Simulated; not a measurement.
# NbInPb2O6: where the electrons are, part 2 of 3

Aim: see in NbInPb2O6 how the density differs from that of free atoms, which states sit where, how the functional moves the density, how expansion changes the bonding charge and where an added electron goes. The geometry is as listed and is not relaxed.

DFT PBE, scalar-relativistic, plane waves, PAW. The steps go on from the part before.

## 5. The same cell with LDA

Contents of input.yaml:

```yaml
crystal:
  lattice:
    - [0.0, 4.154426, 4.154426]
    - [4.154426, 0.0, 4.154426]
    - [4.154426, 4.154426, 0.0]
  atoms:
    - { symbol: Nb, position: [0.0, 0.0, 0.0] }
    - { symbol: In, position: [0.5, 0.5, 0.5] }
    - { symbol: Pb, position: [0.75, 0.75, 0.75] }
    - { symbol: Pb, position: [0.25, 0.25, 0.25] }
    - { symbol: O, position: [0.241511, 0.758489, 0.758489] }
    - { symbol: O, position: [0.758489, 0.241511, 0.241511] }
    - { symbol: O, position: [0.758489, 0.758489, 0.241511] }
    - { symbol: O, position: [0.241511, 0.241511, 0.758489] }
    - { symbol: O, position: [0.758489, 0.241511, 0.758489] }
    - { symbol: O, position: [0.241511, 0.758489, 0.241511] }
basis:
  ecutwfc: 420
  fft_grid_basis: typed
kpoints:
  mp_grid: { grid: [6, 6, 6] }
hamiltonian:
  xc: lda
  pseudopotentials: { kind: paw }
scf:
  occupations: { method: gaussian, width: 0.05 }
output:
  forces: true
  stress: true
  eigenvalues: true
  bader: true
  write_density: true
  volumetric_format: npy
```

Command:

```sh
$ dft run input.yaml --threads 2 --pin off --max-ram 4096MiB --backend cpu --events-out ev --progress --plain --runs-dir out
```

Standard output:

```text
Warning: RAYON_NUM_THREADS=2 ignored (pool sized by the plan → 2); use --threads N
Engine: dft, aarch64-unknown-linux-gnu
Pseudopotentials: kind: paw
Pseudopotential: Nb, paw, valence charge 13, recommended cutoff 420 eV (normal), Nb.paw
Pseudopotential: In, paw, valence charge 13, recommended cutoff 420 eV (normal), In.paw
Pseudopotential: Pb, paw, valence charge 14, recommended cutoff 420 eV (normal), Pb.paw
Pseudopotential: O, paw, valence charge 6, recommended cutoff 420 eV (normal), O.paw
Functional definition: SPW92
  exchange = slater_x
  correlation = pw_c
Crystal: 10 atoms, lattice volume = 143.405 Å³
Basis set: ecut = 420 eV, 2741 PW (Γ)
Bands: 55, of which v1, the nominal top of the filled ones, is band 45 counted from 1 (44 counted from 0)
Symmetry: 48 space group operations
Space group: Fm-3m (ITA 225), of the structure as read, at distance tolerance 5.2e-5 Å
k-points: 16 of 216
Non-local potential: Nb, projectors of the file, l = 0: 3, l = 1: 2, l = 2: 2, l = 3: 1
Non-local potential: In, projectors of the file, l = 0: 2, l = 1: 2, l = 2: 2, l = 3: 2
Non-local potential: Pb, projectors of the file, l = 0: 2, l = 1: 2, l = 2: 2, l = 3: 2
Non-local potential: O, projectors of the file, l = 0: 2, l = 1: 2, l = 2: 1
PAW form: soft (Blöchl's): semilocal exchange-correlation on the pseudo side does not see the compensation charge
PAW frozen core: Nb, regenerated for the run's functional, and the local potential with it (the file was generated under x = pbe(κ = 0.804, μ = 0.2195149727645171), c = pbe(β = 0.06672455060314922))
PAW frozen core: In, regenerated for the run's functional, and the local potential with it (the file was generated under x = pbe(κ = 0.804, μ = 0.2195149727645171), c = pbe(β = 0.06672455060314922))
PAW frozen core: Pb, regenerated for the run's functional, and the local potential with it (the file was generated under x = pbe(κ = 0.804, μ = 0.2195149727645171), c = pbe(β = 0.06672455060314922))
PAW frozen core: O, regenerated for the run's functional, and the local potential with it (the file was generated under x = pbe(κ = 0.804, μ = 0.2195149727645171), c = pbe(β = 0.06672455060314922))
PAW one-centre angular grid: Nb, 590 points (default); XC on 64 Gauss nodes
PAW one-centre angular grid: In, 590 points (default); XC on 64 Gauss nodes
PAW one-centre angular grid: Pb, 590 points (default); XC on 64 Gauss nodes
PAW one-centre angular grid: O, 110 points (default); XC on 64 Gauss nodes
Initial density: superposition of atomic densities (neutral atoms: chi_scale 0, normalization atom), corrected by the library's trained network
Initial wavefunctions: pseudopotential atomic-orbital guess
Functional: x = slater, c = lda
SCF iter   1: F=—  HF=-36438.505662 eV  |F-HF|=—  |Δ(HF+E_count)|=         —  Δρ=1.72e-2  dr2=3.98e-1  ethr=1.77e-3  ⟨swp⟩=6.8  Hψ=3439  notcnv=0  defer=3
preconditioner: auto → Resta (q_TF=auto, 2.524 Å⁻¹)  ε∞=5.4  [insulator: Δε(μ)=2.056 eV  Ē_g=13.320 eV  σ=0.050 eV  W_gap=1.00  n_scr=50 (ndim 8)  ℏωp=28.1 eV  f_vac=0.000  D(μ)=0.00/eV (n_scr^D=0)  ε∞_Penn≈5.4]
SCF iter   2: F=—  HF=-36438.423521 eV  |F-HF|=—  |Δ(HF+E_count)|=   8.21e-2  Δρ=5.97e-3  dr2=5.63e-2  ethr=4.43e-4  ⟨swp⟩=2.4  Hψ=1273  notcnv=0  defer=74
SCF iter   3: F=—  HF=-36438.409859 eV  |F-HF|=—  |Δ(HF+E_count)|=   1.37e-2  Δρ=1.29e-3  dr2=2.27e-3  ethr=6.25e-5  ⟨swp⟩=2.0  Hψ=1144  notcnv=0  defer=74
SCF iter   4: F=—  HF=-36438.409113 eV  |F-HF|=—  |Δ(HF+E_count)|=   7.45e-4  Δρ=1.35e-4  dr2=3.35e-5  ethr=2.52e-6  ⟨swp⟩=2.0  Hψ=1091  notcnv=0  defer=58
automatic band count: iteration 4 solves 54 bands in place of 55: the levels show a gap, and the empty bands left out lie too high to hold charge; the band table lists the bands solved (type scf.n_extra_bands for more)
SCF iter   5: F=—  HF=-36438.409102 eV  |F-HF|=—  |Δ(HF+E_count)|=   1.09e-5  Δρ=3.35e-5  dr2=3.44e-6  ethr=3.73e-8  ⟨swp⟩=2.4  Hψ=1429  notcnv=0  defer=58
SCF iter   6: F=-36438.409101 eV  HF=-36438.409101 eV  |F-HF|=5.31e-8  |Δ(HF+E_count)|=   1.32e-6  Δρ=6.82e-6  dr2=8.31e-8  ethr=1.11e-10  ⟨swp⟩=8.9  Hψ=4842  notcnv=0
SCF 1 converged in 6 iterations: F = -36438.409101 eV  dr2 = 8.31e-8
SCF converged after 6 iterations
Free energy (F): -36438.409101 eV
Harris-Foulkes:  -36438.409101 eV  (|F-HF|=5.31e-8)
Internal energy: -36438.409101 eV  (E = F + TS)
E sigma→0 (E₀):  -36438.409101 eV
Fermi energy:    10.030452 eV
--- Per-component energies (eV) ---
  E_band       = -219.223687
  E_kinetic    = 2245.343010
  E_local      = -5678.385842  (includes V_loc(G=0)·N_el)
  E_nonlocal   = 1500.411312
  E_hartree    = 2074.623929
  E_xc         = -1257.140225
  E_vxc        = -1134.835809  (∫ρ·V_xc dr)
  E_paw        = -28063.958727  (= ΣΔE_a)
  E_vpaw       = -1301.025887  (= ΣTr[D̂ρ^β])
  E_aug_tail   = 0.014905  (compensation charges beyond the density's cutoff)
  E_ewald      = -7260.453796
  E_core_change = 1.136332  (= ΣΔE_core)
  E_smearing   = -0.000000  (= −TS)
  E_closure    = -0.000000  (closes the sum)
  Σ components = -36438.409101   (vs F -36438.409101, Δ=0.00e0)
--- Forces (eV/Å), atoms counted from 1 ---
  atom   1  Nb    -0.00000000     0.00000000    -0.00000000
  atom   2  In     0.00000000     0.00000000    -0.00000000
  atom   3  Pb    -0.00000000     0.00000000    -0.00000000
  atom   4  Pb    -0.00000000    -0.00000000     0.00000000
  atom   5  O      0.49902853     0.00000000     0.00000000
  atom   6  O     -0.49902853    -0.00000000    -0.00000000
  atom   7  O     -0.00000000    -0.00000000     0.49902853
  atom   8  O      0.00000000    -0.00000000    -0.49902853
  atom   9  O     -0.00000000     0.49902853     0.00000000
  atom  10  O      0.00000000    -0.49902853     0.00000000
  max |Σ_I F_I| component: 1.18e-16 eV/Å
--- Stress (GPa, compression-positive) ---
      -11.657117      -0.000000       0.000000
       -0.000000     -11.657117      -0.000000
        0.000000      -0.000000     -11.657117
  P = ⅓ Tr σ = -11.6571 GPa (-116.571 kbar)
--- Band table (eV; the first three rows and the last of 16) ---
  k-point 0: bands = ["-45.6146", "-21.8310", "-21.8310", "-21.8310", "-8.0618", "-7.4778", "-7.4778", "-7.1564", "-7.1564", "-7.1564", "-6.7018", "-6.7018", "-6.7018", "-6.6718", "-6.6718", "-6.5853", "-6.5853", "-6.1748", "-6.1748", "-6.1748", "-3.1192", "-3.1192", "-3.1192", "-2.8589", "-2.8589", "2.5826", "2.8925", "3.2025", "4.5540", "4.5540", "4.5540", "5.4516", "5.4516", "5.4516", "6.1045", "6.1045", "7.8750", "7.8750", "7.8750", "7.9044", "7.9044", "7.9044", "8.8590", "8.8590", "8.8590", "12.0520", "12.0520", "12.0520", "14.4560", "14.7879", "14.7879", "14.7879", "15.2195", "15.2195"]
  k-point 1: bands = ["-45.6146", "-21.8312", "-21.8310", "-21.8310", "-7.9805", "-7.4382", "-7.4382", "-7.1756", "-7.1469", "-7.1469", "-6.7053", "-6.7053", "-6.7031", "-6.6780", "-6.6780", "-6.5913", "-6.5913", "-6.2630", "-6.2436", "-6.2436", "-3.1202", "-3.1171", "-3.1171", "-2.8109", "-2.8109", "2.4075", "2.5266", "3.3578", "4.6530", "4.6530", "5.1478", "5.1478", "5.1563", "5.6858", "6.3769", "6.3769", "7.7245", "7.7245", "7.8054", "7.9312", "8.0667", "8.0667", "8.7491", "8.7491", "8.7892", "12.0076", "12.1609", "12.1609", "14.1295", "14.3828", "14.6444", "14.6444", "14.8818", "14.8818"]
  k-point 2: bands = ["-45.6146", "-21.8316", "-21.8310", "-21.8310", "-7.7696", "-7.3445", "-7.3445", "-7.2475", "-7.1267", "-7.1267", "-6.7172", "-6.7172", "-6.6961", "-6.6961", "-6.6947", "-6.5886", "-6.5886", "-6.4647", "-6.3985", "-6.3985", "-3.1220", "-3.1130", "-3.1130", "-2.7159", "-2.7159", "1.9962", "2.1962", "3.8305", "4.5958", "4.5958", "5.1385", "5.1385", "5.4771", "6.4473", "6.5047", "6.5047", "7.5979", "7.5979", "7.9250", "8.0845", "8.3930", "8.3930", "8.4484", "8.4484", "8.6099", "11.8304", "12.3828", "12.3828", "12.9610", "13.6831", "14.3644", "14.3644", "14.4033", "14.4033"]
  k-point 15: bands = ["-45.6146", "-21.8315", "-21.8313", "-21.8312", "-7.6923", "-7.6633", "-7.2701", "-6.9680", "-6.8972", "-6.8454", "-6.7432", "-6.7245", "-6.7242", "-6.7233", "-6.7184", "-6.7055", "-6.6518", "-6.5521", "-6.5308", "-6.4651", "-3.1269", "-3.1123", "-3.1055", "-2.8930", "-2.7710", "1.7228", "1.8032", "3.1365", "4.9489", "5.8935", "5.9372", "6.1853", "6.2544", "6.5235", "6.5633", "6.6749", "7.0538", "7.5391", "7.5720", "7.7676", "7.8277", "8.0865", "8.1960", "8.4633", "8.6803", "11.7641", "12.6958", "12.7506", "12.9549", "13.1108", "13.4660", "13.4661", "13.7737", "13.9877"]
--- Bader charges: 10 sites ---
  site symbol  charge [e]  shift [e]
     0     Nb      2.7019     0.0027
     1     In      1.8584     0.0020
     2     Pb      1.3456     0.0000
     3     Pb      1.3456     0.0000
     4      O     -1.2086     0.0008
     5      O     -1.2086     0.0008
     6      O     -1.2086     0.0008
     7      O     -1.2086     0.0008
     8      O     -1.2086     0.0008
     9      O     -1.2086     0.0008
  estimated error of the sums over rays = 4.7e-4 e
```

Wall time 61 s (2 threads of Arm Neoverse N1, shared host); peak memory 0.47 GiB.

Density with LDA less that of the base run, valid outside the PAW spheres.

The difference in a lattice plane of the grid's cell (edges 5.88 and 5.88 Å, at 0.242 of the third edge), which holds Pb and O.

Values in 10⁻³ e/Å³, 12 rows by 12 columns:
```
  4.81   0.17  -5.61  -0.86   1.69   1.71   1.76   0.09  -5.49  -1.15   4.37   6.36
  4.78  -3.97 -18.17 -23.29  -4.89   1.82   1.94  -2.64 -23.14 -17.77  -5.92   4.37
  3.27   0.11 -17.87 -17.92 -20.50   0.75   3.18   1.42 -18.55 -19.29 -17.77  -1.15
  2.14   2.10  -4.57 -22.13 -20.23  -0.99   4.51   4.60  -0.52 -18.55 -23.14  -5.49
  1.91   1.88   1.89   0.11  -2.61   1.32   4.47   5.91   4.60   1.42  -2.64   0.09
  2.55   3.01   3.01   2.65   1.82   1.88   3.10   4.47   4.51   3.18   1.94   1.76
  2.64   2.41  -0.19   1.94   2.66   1.79   1.88   1.32  -0.99   0.75   1.82   1.71
  2.66   0.01 -11.13 -11.81  -1.30   2.66   1.82  -2.61 -20.23 -20.50  -4.89   1.69
  2.49   2.46 -10.60 -19.39 -11.81   1.94   2.65   0.11 -22.13 -17.92 -23.29  -0.86
  1.89   2.86   0.24 -10.60 -11.13  -0.19   3.01   1.89  -4.57 -17.87 -18.17  -5.61
  2.24   1.89   2.86   2.46   0.01   2.41   3.01   1.88   2.10   0.11  -3.97   0.17
  3.53   2.24   1.89   2.49   2.66   2.64   2.55   1.91   2.14   3.27   4.78   4.81
```
Columns run along the first of these edges and rows up along the second, over one cell in 12 and 12 even steps from the bottom left corner. Atoms in the plane (fractional): Pb at (0.25, 0.25), O at (0.76, 0.24), O at (0.24, 0.76), O at (0.76, 0.76).

*What differs between the two levels of theory?*

- LDA has more density at the edge of the In core regions (up to 0.01 e/Å³) and less at the edge of the O core regions (by 0.02 e/Å³).
- Bader charges are Nb +2.74, In +1.92, Pb +1.38 and O −1.23 e with PBE and Nb +2.70, In +1.86, Pb +1.35 and O −1.21 e with LDA.
- The gap on the mesh is 2.41 eV with PBE and 2.29 eV with LDA.

## 6. The cell at 106 % of its volume

Fractional coordinates and the k mesh are kept.

Contents of input.yaml:

```yaml
crystal:
  lattice:
    - [0.0, 4.2359060194, 4.2359060194]
    - [4.2359060194, 0.0, 4.2359060194]
    - [4.2359060194, 4.2359060194, 0.0]
  atoms:
    - { symbol: Nb, position: [0.0, 0.0, 0.0] }
    - { symbol: In, position: [0.5, 0.5, 0.5] }
    - { symbol: Pb, position: [0.75, 0.75, 0.75] }
    - { symbol: Pb, position: [0.25, 0.25, 0.25] }
    - { symbol: O, position: [0.241511, 0.758489, 0.758489] }
    - { symbol: O, position: [0.758489, 0.241511, 0.241511] }
    - { symbol: O, position: [0.758489, 0.758489, 0.241511] }
    - { symbol: O, position: [0.241511, 0.241511, 0.758489] }
    - { symbol: O, position: [0.758489, 0.241511, 0.758489] }
    - { symbol: O, position: [0.241511, 0.758489, 0.241511] }
basis:
  ecutwfc: 420
  fft_grid_basis: typed
kpoints:
  mp_grid: { grid: [6, 6, 6] }
hamiltonian:
  xc: pbe
  pseudopotentials: { kind: paw }
scf:
  occupations: { method: gaussian, width: 0.05 }
output:
  forces: true
  stress: true
  eigenvalues: true
  bader: true
  write_density: true
  volumetric_format: npy
  elf: true
```

Command:

```sh
$ dft run input.yaml --threads 2 --pin off --max-ram 4096MiB --backend cpu --events-out ev --progress --plain --runs-dir out
```

Standard output, cut to the lines that bear on the results:

```text
Warning: RAYON_NUM_THREADS=2 ignored (pool sized by the plan → 2); use --threads N
[...]
Pseudopotentials: kind: paw
Pseudopotential: Nb, paw, valence charge 13, recommended cutoff 420 eV (normal), Nb.paw
Pseudopotential: In, paw, valence charge 13, recommended cutoff 420 eV (normal), In.paw
Pseudopotential: Pb, paw, valence charge 14, recommended cutoff 420 eV (normal), Pb.paw
Pseudopotential: O, paw, valence charge 6, recommended cutoff 420 eV (normal), O.paw
[...]
--- Band table (eV; the first three rows and the last of 16) ---
[...]
--- Bader charges: 10 sites ---
  site symbol  charge [e]  shift [e]
     0     Nb      2.7101     0.0017
     1     In      1.8986     0.0007
     2     Pb      1.3732     0.0000
     3     Pb      1.3732     0.0000
     4      O     -1.2259     0.0004
     5      O     -1.2258     0.0004
     6      O     -1.2259     0.0004
     7      O     -1.2258     0.0004
     8      O     -1.2259     0.0004
     9      O     -1.2258     0.0004
  estimated error of the sums over rays = 5.1e-4 e
```

It took 56 s on 2 threads of Arm Neoverse N1, shared host; peak memory 0.54 GiB.

Deformation density at this volume.

Deformation density in a lattice plane of the grid's cell (edges 5.99 and 5.99 Å, at 0.242 of the third edge), which holds Pb and O.

Ten even steps from ' ' (-103.27 × 10⁻³ e/Å³) to '@' (194.58 × 10⁻³ e/Å³):
```
::--==++++====--::::::::----====++++==--..    ..
::==**####**++==----::::--==++****####**--..    
::==##@@@@%%##**++----::--==++**##%%@@@@##==::..
::==##@@%%****##**++--------++**####**%%@@##==::
----++%%%%**--++##**==--::--==**##++--++%%%%**==
----==++##%%##**####++--::::--==**##****%%%%**==
------==++**########++--::..::::==**########**==
----::----==++++++++==--::......::--++++++++++==
--::::::::----======----::........::----======--
::::::..::::::--------::::::::::::::::::--------
::::::::::::::::::::::::------====--------::::::
::::::--------::::::::::----==++****++==----::::
::::--==--------::::::::--==++**##%%##**++==--::
::::--==::    ::--::::::--==++**##****##**++==--
::::::----      ::==::::::--==**##**--++##**++--
--::::::--::..  ::==--::::--==++##%%****%%##**==
--::::..::--------==--::::::--==++##@@@@@@%%**==
----::::::::::------::::::::::--==++**%%%%%%**==
------::::::::::::::::::::::::------====++++==--
::----------::::::::::::::------------::::::::::
```
Columns run along the first of these edges and rows up along the second, over one cell in 24 and 20 even steps from the bottom left corner. Atoms in the plane (fractional): Pb at (0.25, 0.25), O at (0.76, 0.24), O at (0.24, 0.76), O at (0.76, 0.76).

*Where does charge go when the atoms form this crystal?*

Nb–O (2.05 Å): Δρ is +0.04 e/Å³ at the midpoint.
In–O (2.19 Å): Δρ is about zero at the midpoint: little charge gathers at the midpoint.
O–Pb (3.00 Å): Δρ is −0.02 e/Å³ at the midpoint, so little bond charge builds up halfway.
Outside the cores the largest gain is 0.25 e/Å³, at the edge of the O core regions, and the largest loss 0.13 e/Å³, at the edge of the Nb core regions.
In all about 0.32 e an atom is rearranged against the free atoms.
Bader charges: Nb +2.71, In +1.90, Pb +1.37 and O −1.23 e.

*Does the calculation give a gap?*

It is gapped, with a Kohn–Sham gap of 2.2 eV on the k-point mesh.

(Part 2 of 3 ends here.)
